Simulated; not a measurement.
# B2H5NSi: a spread of methods and bases, part 2 of 2

Gaussian basis; the settings change from run to run.

## 9. B97/6-31++G**

Options: finite nuclei, high accuracy.

in.yaml

```yaml
crystal:
  periodic: [false, false, false]
  atoms:
    - {symbol: B, position_ang: [-0.801313, 0.675378, -0.524014]}
    - {symbol: N, position_ang: [0.522182, 1.076809, -0.162175]}
    - {symbol: B, position_ang: [1.170467, -0.158451, 0.150193]}
    - {symbol: Si, position_ang: [-0.597234, -1.108812, 0.408584]}
    - {symbol: H, position_ang: [-1.514664, 1.316248, -1.237668]}
    - {symbol: H, position_ang: [0.966480, 1.964377, -0.363860]}
    - {symbol: H, position_ang: [2.353142, -0.319374, 0.084841]}
    - {symbol: H, position_ang: [-0.946718, -2.422991, -0.194634]}
    - {symbol: H, position_ang: [-1.063841, -1.069584, 1.821733]}
basis:
  gaussian: {orbitals: "6-31++G**", nuclear_model: gaussian}
hamiltonian: {xc: {name: B97}}
accuracy: high
output: {forces: true}
```

Run with:

```console
> dft run in.yaml --threads 2 --pin off --events-out ev --progress --plain --max-ram 4352MiB
```

Standard output:

```text
Functional definition: B97
  name "B97"
  cite "Becke, J. Chem. Phys. 107, 8554 (1997) doi:10.1063/1.475007"
  parameter cx = 0.1943
  parameter cx0 = 0.8094
  parameter cx1 = 0.5073
  parameter cx2 = 0.7481
  parameter css0 = 0.1737
  parameter css1 = 2.3487
  parameter css2 = -2.4868
  parameter cos0 = 0.9454
  parameter cos1 = 0.7471
  parameter cos2 = -4.5961
  exchange = spin_sum(e_x_unif_s*poly(b97_u_x, cx0, cx1, cx2)) + cx*exact_x
  correlation = spin_sum(e_c_pw_same_spin*poly(b97_u_same, css0, css1, css2))
      + integral(e_c_pw_opposite_spin*poly(b97_u_opposite, cos0, cos1, cos2))
2319 factors; integrals over basis functions are off by at most 3.9e-9 eV
mean field evaluation 1: about -10791.3310 eV, gradient 6.1e1 eV
mean field evaluation 2: about -10775.4440 eV, gradient 9.7e1 eV
mean field evaluation 4: about -10799.6527 eV, gradient 5.3e0 eV
mean field evaluation 8: about -10799.8344 eV, gradient 1.9e-1 eV
mean field evaluation 16: about -10799.8345 eV, gradient 9.0e-6 eV
mean field -10799.83450393 eV, -396.8865976288 hartree, gradient 1.7e-8 eV, S^2 0.000000; 0 other end points of the search recorded, 0 dependent functions left out
the calculation of the forces begins
reference -10799.83450817 eV, -396.8865977845 hartree; 18, 18 occupied and 92, 92 virtual orbitals, 2319 factors
Total energy: -10799.83450817 eV, -396.8865977845 hartree
Atom 0 at    -0.801313     0.675378    -0.524014 Å, force    -0.402643     0.059414    -0.155918 eV/Å
Atom 1 at     0.522182     1.076809    -0.162175 Å, force     0.112040     0.279454     0.017946 eV/Å
Atom 2 at     1.170467    -0.158451     0.150193 Å, force     0.339913    -0.254599     0.097983 eV/Å
Atom 3 at    -0.597234    -1.108812     0.408584 Å, force    -0.131309    -0.243430     0.082963 eV/Å
Atom 4 at    -1.514664     1.316248    -1.237668 Å, force    -0.013040     0.018362    -0.013366 eV/Å
Atom 5 at     0.966480     1.964377    -0.363860 Å, force     0.099545     0.191410    -0.054401 eV/Å
Atom 6 at     2.353142    -0.319374     0.084841 Å, force     0.026127     0.001799     0.000026 eV/Å
Atom 7 at    -0.946718    -2.422991    -0.194634 Å, force    -0.011486    -0.034852    -0.009511 eV/Å
Atom 8 at    -1.063841    -1.069584     1.821733 Å, force    -0.019147    -0.017560     0.034279 eV/Å
Dipole moment:     0.164695     0.317261    -0.089291 e Å
```

Wall time 24 s (2 threads of Arm Neoverse V1, shared host); peak memory 0.62 GiB.

Largest force 0.436 eV/Å, dipole 1.77 D.

## 10. r2SCAN0/def2-TZVPP

Set apart from the defaults: the search for lower states set to off.

Edit in.yaml of step 9 so:

```diff
@@ -13,5 +13,4 @@
 basis:
-  gaussian: {orbitals: "6-31++G**", nuclear_model: gaussian}
-hamiltonian: {xc: {name: B97}}
-accuracy: high
-output: {forces: true}
+  gaussian: {orbitals: def2-TZVPP}
+hamiltonian: {xc: {name: r2SCAN0}}
+scf: {lower_state_search: off}
```

The command is unchanged.

Standard output:

```text
Functional definition: r2SCAN0
  name "r2SCAN0"
  cite "Bursch, Neugebauer, Ehlert & Grimme, J. Chem. Phys. 156, 134105 (2022) doi:10.1063/5.0086040"
  cite "Furness, Kaplan, Ning, Perdew & Sun, J. Phys. Chem. Lett. 11, 8208 (2020) doi:10.1021/acs.jpclett.0c02405"
  cite "Furness, Kaplan, Ning, Perdew & Sun, J. Phys. Chem. Lett. 11, 9248 (2020) doi:10.1021/acs.jpclett.0c03077"
  parent r2scan
  parameter a = 0.25
  parameter k0 = 0.174
  parameter k1 = 0.065
  parameter a1 = 4.9479
  exchange = (1 - a)*r2scan_x(k0 = k0, k1 = k1, a1 = a1) + a*exact_x
  correlation = r2scan_c
these checks for a lower state are left out or cut short: stability, starts, cluster_reference, orbital_swaps, neighbouring_geometries, increment
1079 factors; their error is unknown
mean field evaluation 1: about -10794.4949 eV, gradient 5.2e1 eV
mean field evaluation 2: about -10787.9037 eV, gradient 7.3e1 eV
mean field evaluation 4: about -10800.1840 eV, gradient 3.3e0 eV
mean field evaluation 8: about -10800.2294 eV, gradient 3.6e-2 eV
mean field evaluation 16: about -10800.2294 eV, gradient 2.5e-6 eV
mean field -10800.22935491 eV, -396.9011081346 hartree, gradient 2.5e-6 eV, S^2 0.000000; 0 other end points of the search recorded, 0 dependent functions left out
reference -10800.22936651 eV, -396.9011085610 hartree; 18, 18 occupied and 187, 187 virtual orbitals, 1079 factors
Total energy: -10800.22936651 eV, -396.9011085610 hartree
Checks for a lower state left out: stability, starts, cluster_reference, orbital_swaps, neighbouring_geometries, increment
```

It took 3.3 s on 2 threads of Arm Neoverse V1, shared host.

## 11. The runs in one table

```tsv
level	charge	multiplicity	geometry	functions	energy (eV)	time
wB97M-V/cc-pVTZ	0	3	relaxed	194	-10796.980	86 s
revPBE/aug-cc-pVDZ	0	1	relaxed	141	-10800.047	3.1 s
RPBE/aug-cc-pVTZ	0	1	scaled	303	-10796.812	54 s
PBEsol/cc-pVTZ-DK	0	1	relaxed	194	-10784.680	4.8 s
B3LYP5/ANO-RCC-VTZP	0	1	relaxed	194	-10818.372	4.9 min
BLYP/6-31G	1	2	relaxed	50	-10789.392	3.6 s
rPW86-PBE/def2-mTZVPP	-1	2	relaxed	114	-10813.891	30 s
B97/6-31++G**	0	1	relaxed	110	-10799.835	24 s
r2SCAN0/def2-TZVPP	0	1	relaxed	205	-10800.229	3.3 s
```

## 12. What came out

This closing draws on all 2 parts.

```
                                         quantity                         value
                                             runs                             9
                                         quickest     revPBE/aug-cc-pVDZ, 3.1 s
                                          slowest  B3LYP5/ANO-RCC-VTZP, 4.9 min
spread of total energies, same state and geometry                       33.7 eV
                  dipole, same state and geometry                1.76 to 1.89 D
```

What this shows: Run time spans a factor of 95, from revPBE/aug-cc-pVDZ to B3LYP5/ANO-RCC-VTZP. The jobs differ in tasks and options as well as level. Total energies at one charge and spin differ by 34 eV between levels, so only differences within one level mean anything. Some of these runs are scalar-relativistic and others not, which shifts the totals of all-electron atoms past neon by eV; core potentials, where a basis has them, take the core out of the total altogether. At the PBE0-D4/def2-TZVP geometry and in the same state, runs without warnings or point charges leave forces up to 0.59 eV/Å (revPBE/aug-cc-pVDZ), against 4.7 eV/Å where the atoms were moved. At that geometry and state the dipole changes by 8 % between the lowest and highest value.
